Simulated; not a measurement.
# BeH2Se (singlet): PBE, BLYP, r2SCAN, B97M-V, PBE0, B3LYP, wB97M-V, B2PLYP over vertical spin and charge gaps, def2-QZVPP

Aim: run BeH2Se (singlet) with these functionals over vertical spin and charge gaps, and hold them against the top wave-function level at the same points.

Method: def2-QZVPP, all electrons in the functionals, frozen cores in the correlation of double hybrids and RPA; program: unnamed code, Gaussian basis.

To be run: PBE, BLYP, r2SCAN, B97M-V, PBE0, B3LYP, wB97M-V, B2PLYP, at charge 0, singlet; charge 0, triplet; charge 1, doublet.

6 further runs of the same task are left out: 6 set aside as unsound or not needed.

## (1) The geometry

The geometry is a PBE0/def2-TZVP stationary point (not a proven minimum). No spin-orbit coupling is included. The filled d shell of Se may be among the frozen orbitals whatever the setting's name suggests.

4 atoms, charge 0, spin multiplicity 1.

Atoms are counted from 1 here; the program's logs count them from 0.

Bond lengths: Se1–Be2 2.035 Å, Se1–H3 1.472 Å, Be2–H4 1.334 Å. Angles: Be2–Se1–H3 89.1°, Se1–Be2–H4 179.4°.

Geometry (Å):

```xyz
4
charge 0, multiplicity 1
Se    0.0000   -0.0210    0.2415
Be    0.0000    0.0183   -1.7935
H     0.0000    1.4507    0.2462
H     0.0000    0.0294   -3.1278
```

No dispersion term is added; B97M-V, wB97M-V hold VV10 nonlocal correlation. B3LYP takes the VWN-RPA correlation.

The geometry shown and the zero of energy belong to the point charge 0, singlet. The yardstick, RCCSD(T), and other wave-function levels (R restricted, U unrestricted, valence and pair active spaces) come from earlier runs.

## (2) PBE, charge 0, singlet

File in.yaml:

```yaml
crystal:
  periodic: [false, false, false]
  atoms:
    - {symbol: Se, position_ang: [0.000000, -0.020988, 0.241485]}
    - {symbol: Be, position_ang: [0.000000, 0.018349, -1.793468]}
    - {symbol: H, position_ang: [0.000000, 1.450738, 0.246169]}
    - {symbol: H, position_ang: [0.000000, 0.029385, -3.127847]}
basis:
  gaussian: {orbitals: "def2-QZVPP.json"}
hamiltonian: {xc: {name: PBE}}
output: {orbitals: {seedname: orbitals}}
```

Launch:

```sh
> dft run in.yaml --threads 1 --pin off --events-out ev --progress --plain --max-ram 2393MiB
```

What it wrote:

```text
Functional definition: PBE
  name "PBE"
  cite "Perdew, Burke & Ernzerhof, Phys. Rev. Lett. 77, 3865 (1996) doi:10.1103/PhysRevLett.77.3865"
  parent pbe
  parameter kappa = 0.804
  parameter beta = 0.06672455060314922
  exchange = pbe_x(kappa = kappa, mu = beta*pi^2/3)
  correlation = pbe_c(beta = beta)
792 factors; their error is unknown
mean field evaluation 1: about -65773.7326 eV, gradient 1.9e1 eV
mean field evaluation 2: about -65774.1634 eV, gradient 1.4e1 eV
mean field evaluation 4: about -65774.7575 eV, gradient 8.4e-1 eV
mean field evaluation 8: about -65774.7542 eV, gradient 2.2e-2 eV
mean field -65774.75415433 eV, -2417.1776314421 hartree, gradient 2.5e-5 eV, S^2 0.000000; 0 other end points of the search recorded, 0 dependent functions left out
reference -65774.75419660 eV, -2417.1776329955 hartree; 20, 20 occupied and 165, 165 virtual orbitals, 792 factors
Total energy: -65774.75419660 eV, -2417.1776329955 hartree
```

It took 2 s on 1 thread of Arm Neoverse V2, shared host.

## (3) PBE, charge 0, triplet

Changes to in.yaml since step 2:

```diff
@@ -9,2 +9,3 @@
   gaussian: {orbitals: "def2-QZVPP.json"}
+magnetization: {spin_polarized: true, initial_magnetization: 2}
 hamiltonian: {xc: {name: PBE}}
```

Same command.

What it wrote, shortened:

```text
Functional definition: PBE
  name "PBE"
  cite "Perdew, Burke & Ernzerhof, Phys. Rev. Lett. 77, 3865 (1996) doi:10.1103/PhysRevLett.77.3865"
  parent pbe
[...]
792 factors; their error is unknown
[...]
mean field -65770.16617379 eV, -2417.0090262669 hartree, gradient 2.0e-6 eV, S^2 2.005801; 15 other end points of the search recorded, 0 dependent functions left out
reference -65770.16621922 eV, -2417.0090279365 hartree; 21, 19 occupied and 164, 166 virtual orbitals, 792 factors
Total energy: -65770.16621922 eV, -2417.0090279365 hartree
```

Run time: 38 s. Hardware: 1 thread of Arm Neoverse V2, shared host; peak memory 0.39 GiB.

From the report: ⟨S²⟩ of the determinant 2.006 (pure triplet: 2.00).

From charge 0, singlet: +442.7 kJ/mol.

## (4) PBE, charge 1, doublet

Changes to in.yaml since step 3:

```diff
@@ -9,3 +9,4 @@
   gaussian: {orbitals: "def2-QZVPP.json"}
-magnetization: {spin_polarized: true, initial_magnetization: 2}
+total_charge: 1
+magnetization: {spin_polarized: true, initial_magnetization: 1}
 hamiltonian: {xc: {name: PBE}}
```

Launched as before.

What it wrote:

```text
Functional definition: PBE
  name "PBE"
  cite "Perdew, Burke & Ernzerhof, Phys. Rev. Lett. 77, 3865 (1996) doi:10.1103/PhysRevLett.77.3865"
  parent pbe
  parameter kappa = 0.804
  parameter beta = 0.06672455060314922
  exchange = pbe_x(kappa = kappa, mu = beta*pi^2/3)
  correlation = pbe_c(beta = beta)
792 factors; their error is unknown
mean field evaluation 1: about -65763.4736 eV, gradient 1.5e1 eV
mean field evaluation 2: about -65759.7303 eV, gradient 1.8e1 eV
mean field evaluation 4: about -65764.6559 eV, gradient 5.2e0 eV
mean field evaluation 8: about -65760.3530 eV, gradient 1.6e1 eV
mean field evaluation 16: about -65764.9029 eV, gradient 5.5e-4 eV
mean field evaluation 32: about -65763.8462 eV, gradient 1.2e-1 eV
mean field -65764.90290482 eV, -2416.8156046998 hartree, gradient 2.5e-5 eV, S^2 0.753356; 7 other end points of the search recorded, 0 dependent functions left out
reference -65764.90294685 eV, -2416.8156062444 hartree; 20, 19 occupied and 165, 166 virtual orbitals, 792 factors
Total energy: -65764.90294685 eV, -2416.8156062444 hartree
```

Wall time 15 s (1 thread of Arm Neoverse V2, shared host); peak memory 0.32 GiB.

From the report: ⟨S²⟩ of the determinant 0.753 (pure doublet: 0.75).

From charge 0, singlet: +950.5 kJ/mol.

## (5) BLYP, charge 0, singlet

Changes to in.yaml since step 4:

```diff
@@ -9,5 +9,2 @@
   gaussian: {orbitals: "def2-QZVPP.json"}
-total_charge: 1
-magnetization: {spin_polarized: true, initial_magnetization: 1}
-hamiltonian: {xc: {name: PBE}}
-output: {orbitals: {seedname: orbitals}}
+hamiltonian: {xc: {name: BLYP}}
```

The command is unchanged.

What it wrote:

```text
Functional definition: BLYP
  name "BLYP"
  cite "Becke, Phys. Rev. A 38, 3098 (1988) doi:10.1103/PhysRevA.38.3098"
  cite "Lee, Yang & Parr, Phys. Rev. B 37, 785 (1988) doi:10.1103/PhysRevB.37.785"
  parameter beta = 0.0042
  parameter a = 0.04918
  parameter b = 0.132
  parameter c = 0.2533
  parameter d = 0.349
  exchange = b88_x(beta = beta)
  correlation = lyp_c(a = a, b = b, c = c, d = d)
792 factors; their error is unknown
mean field evaluation 1: about -65785.2150 eV, gradient 2.0e1 eV
mean field evaluation 2: about -65785.6089 eV, gradient 1.6e1 eV
mean field evaluation 4: about -65786.4386 eV, gradient 8.8e-1 eV
mean field evaluation 8: about -65786.4350 eV, gradient 1.9e-2 eV
mean field -65786.43495649 eV, -2417.6068930038 hartree, gradient 2.0e-5 eV, S^2 0.000000; 0 other end points of the search recorded, 0 dependent functions left out
reference -65786.43525759 eV, -2417.6069040690 hartree; 20, 20 occupied and 165, 165 virtual orbitals, 792 factors
Total energy: -65786.43525759 eV, -2417.6069040690 hartree
```

Run time: 2.5 s. Hardware: 1 thread of Arm Neoverse V2, shared host.

## (6) BLYP, charge 0, triplet

Changes to in.yaml since step 5:

```diff
@@ -9,2 +9,3 @@
   gaussian: {orbitals: "def2-QZVPP.json"}
+magnetization: {spin_polarized: true, initial_magnetization: 2}
 hamiltonian: {xc: {name: BLYP}}
```

Launched as before.

What it wrote, shortened:

```text
Functional definition: BLYP
  name "BLYP"
  cite "Becke, Phys. Rev. A 38, 3098 (1988) doi:10.1103/PhysRevA.38.3098"
  cite "Lee, Yang & Parr, Phys. Rev. B 37, 785 (1988) doi:10.1103/PhysRevB.37.785"
[...]
792 factors; their error is unknown
[...]
mean field -65781.79443745 eV, -2417.4363570744 hartree, gradient 6.1e-6 eV, S^2 2.003936; 18 other end points of the search recorded, 0 dependent functions left out
reference -65781.79474021 eV, -2417.4363682009 hartree; 21, 19 occupied and 164, 166 virtual orbitals, 792 factors
Total energy: -65781.79474021 eV, -2417.4363682009 hartree
```

It took 43 s on 1 thread of Arm Neoverse V2, shared host; peak memory 0.39 GiB.

From the report: ⟨S²⟩ of the determinant 2.004 (pure triplet: 2.00).

From charge 0, singlet: +447.7 kJ/mol.

## (7) BLYP, charge 1, doublet

Changes to in.yaml since step 6:

```diff
@@ -9,3 +9,4 @@
   gaussian: {orbitals: "def2-QZVPP.json"}
-magnetization: {spin_polarized: true, initial_magnetization: 2}
+total_charge: 1
+magnetization: {spin_polarized: true, initial_magnetization: 1}
 hamiltonian: {xc: {name: BLYP}}
```

Same command.

What it wrote:

```text
Functional definition: BLYP
  name "BLYP"
  cite "Becke, Phys. Rev. A 38, 3098 (1988) doi:10.1103/PhysRevA.38.3098"
  cite "Lee, Yang & Parr, Phys. Rev. B 37, 785 (1988) doi:10.1103/PhysRevB.37.785"
  parameter beta = 0.0042
  parameter a = 0.04918
  parameter b = 0.132
  parameter c = 0.2533
  parameter d = 0.349
  exchange = b88_x(beta = beta)
  correlation = lyp_c(a = a, b = b, c = c, d = d)
792 factors; their error is unknown
mean field evaluation 1: about -65775.0360 eV, gradient 1.6e1 eV
mean field evaluation 2: about -65771.4070 eV, gradient 1.8e1 eV
mean field evaluation 4: about -65776.4469 eV, gradient 5.3e0 eV
mean field evaluation 8: about -65772.0039 eV, gradient 1.6e1 eV
mean field evaluation 16: about -65776.7035 eV, gradient 8.0e-2 eV
mean field evaluation 32: about -65775.1594 eV, gradient 4.7e0 eV
mean field -65776.70354980 eV, -2417.2492704040 hartree, gradient 2.0e-5 eV, S^2 0.752493; 7 other end points of the search recorded, 0 dependent functions left out
reference -65776.70385007 eV, -2417.2492814390 hartree; 20, 19 occupied and 165, 166 virtual orbitals, 792 factors
Total energy: -65776.70385007 eV, -2417.2492814390 hartree
```

Run time: 18 s. Hardware: 1 thread of Arm Neoverse V2, shared host; peak memory 0.31 GiB.

From the report: ⟨S²⟩ of the determinant 0.752 (pure doublet: 0.75).

From charge 0, singlet: +938.9 kJ/mol.

## (8) r2SCAN, charge 0, singlet

Changes to in.yaml since step 7:

```diff
@@ -9,4 +9,2 @@
   gaussian: {orbitals: "def2-QZVPP.json"}
-total_charge: 1
-magnetization: {spin_polarized: true, initial_magnetization: 1}
-hamiltonian: {xc: {name: BLYP}}
+hamiltonian: {xc: {name: r2SCAN}}
```

Same command.

What it wrote:

```text
Functional definition: r2SCAN
  name "r2SCAN"
  cite "Furness, Kaplan, Ning, Perdew & Sun, J. Phys. Chem. Lett. 11, 8208 (2020) doi:10.1021/acs.jpclett.0c02405"
  cite "Furness, Kaplan, Ning, Perdew & Sun, J. Phys. Chem. Lett. 11, 9248 (2020) doi:10.1021/acs.jpclett.0c03077"
  parent r2scan
  parameter k0 = 0.174
  parameter k1 = 0.065
  parameter a1 = 4.9479
  exchange = r2scan_x(k0 = k0, k1 = k1, a1 = a1)
  correlation = r2scan_c
792 factors; their error is unknown
mean field evaluation 1: about -65784.1732 eV, gradient 1.6e1 eV
mean field evaluation 2: about -65784.5563 eV, gradient 1.2e1 eV
mean field evaluation 4: about -65784.9197 eV, gradient 6.6e-1 eV
mean field evaluation 8: about -65784.9137 eV, gradient 1.5e-2 eV
mean field -65784.91372640 eV, -2417.5509888291 hartree, gradient 2.7e-5 eV, S^2 0.000000; 0 other end points of the search recorded, 0 dependent functions left out
reference -65784.91374002 eV, -2417.5509893296 hartree; 20, 20 occupied and 165, 165 virtual orbitals, 792 factors
Total energy: -65784.91374002 eV, -2417.5509893296 hartree
```

Run time: 4 s. Hardware: 1 thread of Arm Neoverse V2, shared host.

## (9) r2SCAN, charge 0, triplet

Changes to in.yaml since step 8:

```diff
@@ -9,2 +9,3 @@
   gaussian: {orbitals: "def2-QZVPP.json"}
+magnetization: {spin_polarized: true, initial_magnetization: 2}
 hamiltonian: {xc: {name: r2SCAN}}
```

Launched as before.

What it wrote, shortened:

```text
Functional definition: r2SCAN
  name "r2SCAN"
  cite "Furness, Kaplan, Ning, Perdew & Sun, J. Phys. Chem. Lett. 11, 8208 (2020) doi:10.1021/acs.jpclett.0c02405"
  cite "Furness, Kaplan, Ning, Perdew & Sun, J. Phys. Chem. Lett. 11, 9248 (2020) doi:10.1021/acs.jpclett.0c03077"
  parent r2scan
[...]
792 factors; their error is unknown
[...]
mean field -65780.29429417 eV, -2417.3812278260 hartree, gradient 7.4e-6 eV, S^2 2.013655; 13 other end points of the search recorded, 0 dependent functions left out
reference -65780.29431472 eV, -2417.3812285809 hartree; 21, 19 occupied and 164, 166 virtual orbitals, 792 factors
Total energy: -65780.29431472 eV, -2417.3812285809 hartree
```

Wall time 61 s (1 thread of Arm Neoverse V2, shared host); peak memory 0.45 GiB.

From the report: ⟨S²⟩ of the determinant 2.014 (pure triplet: 2.00).

From charge 0, singlet: +445.7 kJ/mol.

## (10) r2SCAN, charge 1, doublet

Changes to in.yaml since step 9:

```diff
@@ -9,3 +9,4 @@
   gaussian: {orbitals: "def2-QZVPP.json"}
-magnetization: {spin_polarized: true, initial_magnetization: 2}
+total_charge: 1
+magnetization: {spin_polarized: true, initial_magnetization: 1}
 hamiltonian: {xc: {name: r2SCAN}}
```

Launched as before.

What it wrote, shortened:

```text
Functional definition: r2SCAN
  name "r2SCAN"
  cite "Furness, Kaplan, Ning, Perdew & Sun, J. Phys. Chem. Lett. 11, 8208 (2020) doi:10.1021/acs.jpclett.0c02405"
  cite "Furness, Kaplan, Ning, Perdew & Sun, J. Phys. Chem. Lett. 11, 9248 (2020) doi:10.1021/acs.jpclett.0c03077"
  parent r2scan
[...]
792 factors; their error is unknown
[...]
mean field -65775.04408300 eV, -2417.1882861240 hartree, gradient 5.3e-6 eV, S^2 0.755619; 4 other end points of the search recorded, 0 dependent functions left out
reference -65775.04409929 eV, -2417.1882867229 hartree; 20, 19 occupied and 165, 166 virtual orbitals, 792 factors
Total energy: -65775.04409929 eV, -2417.1882867229 hartree
```

Wall time 24 s (1 thread of Arm Neoverse V2, shared host); peak memory 0.36 GiB.

From the report: ⟨S²⟩ of the determinant 0.756 (pure doublet: 0.75).

From charge 0, singlet: +952.3 kJ/mol.

## (11) B97M-V, charge 0, singlet

Changes to in.yaml since step 10:

```diff
@@ -9,4 +9,2 @@
   gaussian: {orbitals: "def2-QZVPP.json"}
-total_charge: 1
-magnetization: {spin_polarized: true, initial_magnetization: 1}
-hamiltonian: {xc: {name: r2SCAN}}
+hamiltonian: {xc: {name: B97M-V}}
```

Same command.

What it wrote, shortened:

```text
Functional definition: B97M-V
  name "B97M-V"
  cite "Mardirossian & Head-Gordon, J. Chem. Phys. 142, 074111 (2015) doi:10.1063/1.4907719"
  cite "Becke, J. Chem. Phys. 107, 8554 (1997) doi:10.1063/1.475007"
  cite "Vydrov & Van Voorhis, J. Chem. Phys. 133, 244103 (2010) doi:10.1063/1.3521275"
  # Of w^i u^j: cxij and so on, Table III.
[...]
  gx(w, u) = cx00 + cx01*u + cx02*u^2 + (cx10 + cx11*u)*w
  gss(w, u) = css00 + css02*u^2 + css10*w + (css32*w^3 + css42*w^4)*u^2
  gos(w, u) = cos00 + cos01*u + cos03*u^3 + cos10*w + cos32*w^3*u^2
[...]
      + integral(e_c_pw_mod_opposite_spin*gos(b97_w_opposite, b97_u_opposite)) + vv10(b, c)
792 factors; their error is unknown
[...]
mean field -65774.30663175 eV, -2417.1611852905 hartree, gradient 4.1e-5 eV, S^2 0.000000; 0 other end points of the search recorded, 0 dependent functions left out
reference -65774.30669299 eV, -2417.1611875412 hartree; 20, 20 occupied and 165, 165 virtual orbitals, 792 factors
Total energy: -65774.30669299 eV, -2417.1611875412 hartree
```

Run time: 8 s. Hardware: 1 thread of Arm Neoverse V2, shared host.

## (12) B97M-V, charge 0, triplet

Changes to in.yaml since step 11:

```diff
@@ -9,2 +9,3 @@
   gaussian: {orbitals: "def2-QZVPP.json"}
+magnetization: {spin_polarized: true, initial_magnetization: 2}
 hamiltonian: {xc: {name: B97M-V}}
```

The command is unchanged.

What it wrote, shortened:

```text
Functional definition: B97M-V
  name "B97M-V"
  cite "Mardirossian & Head-Gordon, J. Chem. Phys. 142, 074111 (2015) doi:10.1063/1.4907719"
  cite "Becke, J. Chem. Phys. 107, 8554 (1997) doi:10.1063/1.475007"
  cite "Vydrov & Van Voorhis, J. Chem. Phys. 133, 244103 (2010) doi:10.1063/1.3521275"
  # Of w^i u^j: cxij and so on, Table III.
[...]
  gx(w, u) = cx00 + cx01*u + cx02*u^2 + (cx10 + cx11*u)*w
  gss(w, u) = css00 + css02*u^2 + css10*w + (css32*w^3 + css42*w^4)*u^2
  gos(w, u) = cos00 + cos01*u + cos03*u^3 + cos10*w + cos32*w^3*u^2
[...]
      + integral(e_c_pw_mod_opposite_spin*gos(b97_w_opposite, b97_u_opposite)) + vv10(b, c)
792 factors; their error is unknown
[...]
mean field -65769.61938489 eV, -2416.9889321455 hartree, gradient 6.3e-6 eV, S^2 2.008592; 11 other end points of the search recorded, 0 dependent functions left out
reference -65769.61945015 eV, -2416.9889345437 hartree; 21, 19 occupied and 164, 166 virtual orbitals, 792 factors
Total energy: -65769.61945015 eV, -2416.9889345437 hartree
```

Wall time 1.8 min (1 thread of Arm Neoverse V2, shared host); peak memory 0.52 GiB.

From the report: ⟨S²⟩ of the determinant 2.009 (pure triplet: 2.00).

From charge 0, singlet: +452.3 kJ/mol.

## (13) B97M-V, charge 1, doublet

Changes to in.yaml since step 12:

```diff
@@ -9,3 +9,4 @@
   gaussian: {orbitals: "def2-QZVPP.json"}
-magnetization: {spin_polarized: true, initial_magnetization: 2}
+total_charge: 1
+magnetization: {spin_polarized: true, initial_magnetization: 1}
 hamiltonian: {xc: {name: B97M-V}}
```

The command is unchanged.

What it wrote, shortened:

```text
Functional definition: B97M-V
  name "B97M-V"
  cite "Mardirossian & Head-Gordon, J. Chem. Phys. 142, 074111 (2015) doi:10.1063/1.4907719"
  cite "Becke, J. Chem. Phys. 107, 8554 (1997) doi:10.1063/1.475007"
  cite "Vydrov & Van Voorhis, J. Chem. Phys. 133, 244103 (2010) doi:10.1063/1.3521275"
  # Of w^i u^j: cxij and so on, Table III.
[...]
  gx(w, u) = cx00 + cx01*u + cx02*u^2 + (cx10 + cx11*u)*w
  gss(w, u) = css00 + css02*u^2 + css10*w + (css32*w^3 + css42*w^4)*u^2
  gos(w, u) = cos00 + cos01*u + cos03*u^3 + cos10*w + cos32*w^3*u^2
[...]
      + integral(e_c_pw_mod_opposite_spin*gos(b97_w_opposite, b97_u_opposite)) + vv10(b, c)
792 factors; their error is unknown
[...]
mean field -65764.44179646 eV, -2416.7986592800 hartree, gradient 2.1e-6 eV, S^2 0.754493; 6 other end points of the search recorded, 0 dependent functions left out
reference -65764.44185912 eV, -2416.7986615828 hartree; 20, 19 occupied and 165, 166 virtual orbitals, 792 factors
Total energy: -65764.44185912 eV, -2416.7986615828 hartree
```

Run time: 2.6 min. Hardware: 1 thread of Arm Neoverse V2, shared host; peak memory 0.47 GiB.

From the report: ⟨S²⟩ of the determinant 0.754 (pure doublet: 0.75).

From charge 0, singlet: +951.8 kJ/mol.

## (14) PBE0, charge 0, singlet

Changes to in.yaml since step 13:

```diff
@@ -9,4 +9,3 @@
   gaussian: {orbitals: "def2-QZVPP.json"}
-total_charge: 1
-magnetization: {spin_polarized: true, initial_magnetization: 1}
-hamiltonian: {xc: {name: B97M-V}}
+hamiltonian: {xc: {name: PBE0}}
+output: {orbitals: {seedname: orbitals}}
```

The command is unchanged.

What it wrote:

```text
Functional definition: PBE0
  name "PBE0"
  cite "Adamo & Barone, J. Chem. Phys. 110, 6158 (1999) doi:10.1063/1.478522"
  cite "Perdew, Burke & Ernzerhof, Phys. Rev. Lett. 77, 3865 (1996) doi:10.1103/PhysRevLett.77.3865"
  parent pbe
  parameter a = 0.25
  parameter kappa = 0.804
  parameter beta = 0.06672455060314922
  exchange = (1 - a)*pbe_x(kappa = kappa, mu = beta*pi^2/3) + a*exact_x
  correlation = pbe_c(beta = beta)
854 factors; their error is unknown
mean field evaluation 1: about -65776.3856 eV, gradient 1.2e1 eV
mean field evaluation 2: about -65776.6543 eV, gradient 8.1e0 eV
mean field evaluation 4: about -65776.8256 eV, gradient 3.6e-1 eV
mean field evaluation 8: about -65777.0263 eV, gradient 3.5e-2 eV
mean field -65777.02632710 eV, -2417.2611322510 hartree, gradient 5.2e-5 eV, S^2 0.000000; 0 other end points of the search recorded, 0 dependent functions left out
reference -65777.02635891 eV, -2417.2611334201 hartree; 20, 20 occupied and 165, 165 virtual orbitals, 854 factors
Total energy: -65777.02635891 eV, -2417.2611334201 hartree
```

It took 3 s on 1 thread of Arm Neoverse V2, shared host; peak memory 0.3 GiB.

## (15) PBE0, charge 0, triplet

Changes to in.yaml since step 14:

```diff
@@ -9,2 +9,3 @@
   gaussian: {orbitals: "def2-QZVPP.json"}
+magnetization: {spin_polarized: true, initial_magnetization: 2}
 hamiltonian: {xc: {name: PBE0}}
```

Launched as before.

What it wrote:

```text
Functional definition: PBE0
  name "PBE0"
  cite "Adamo & Barone, J. Chem. Phys. 110, 6158 (1999) doi:10.1063/1.478522"
  cite "Perdew, Burke & Ernzerhof, Phys. Rev. Lett. 77, 3865 (1996) doi:10.1103/PhysRevLett.77.3865"
  parent pbe
  parameter a = 0.25
  parameter kappa = 0.804
  parameter beta = 0.06672455060314922
  exchange = (1 - a)*pbe_x(kappa = kappa, mu = beta*pi^2/3) + a*exact_x
  correlation = pbe_c(beta = beta)
854 factors; their error is unknown
mean field evaluation 1: about -65771.3626 eV, gradient 1.1e1 eV
mean field evaluation 2: about -65763.9443 eV, gradient 2.7e1 eV
mean field evaluation 4: about -65771.9793 eV, gradient 4.0e0 eV
mean field evaluation 8: about -65772.1615 eV, gradient 1.4e-1 eV
mean field evaluation 16: about -65772.3621 eV, gradient 1.7e-3 eV
mean field evaluation 32: about -65772.3523 eV, gradient 1.1e0 eV
mean field -65772.36207626 eV, -2417.0897241942 hartree, gradient 2.1e-5 eV, S^2 2.008462; 5 other end points of the search recorded, 0 dependent functions left out
reference -65772.36211109 eV, -2417.0897254743 hartree; 21, 19 occupied and 164, 166 virtual orbitals, 854 factors
Total energy: -65772.36211109 eV, -2417.0897254743 hartree
```

It took 10 s on 1 thread of Arm Neoverse V2, shared host; peak memory 0.37 GiB.

From the report: ⟨S²⟩ of the determinant 2.008 (pure triplet: 2.00).

From charge 0, singlet: +450.0 kJ/mol.

[end of part 1 of 2]
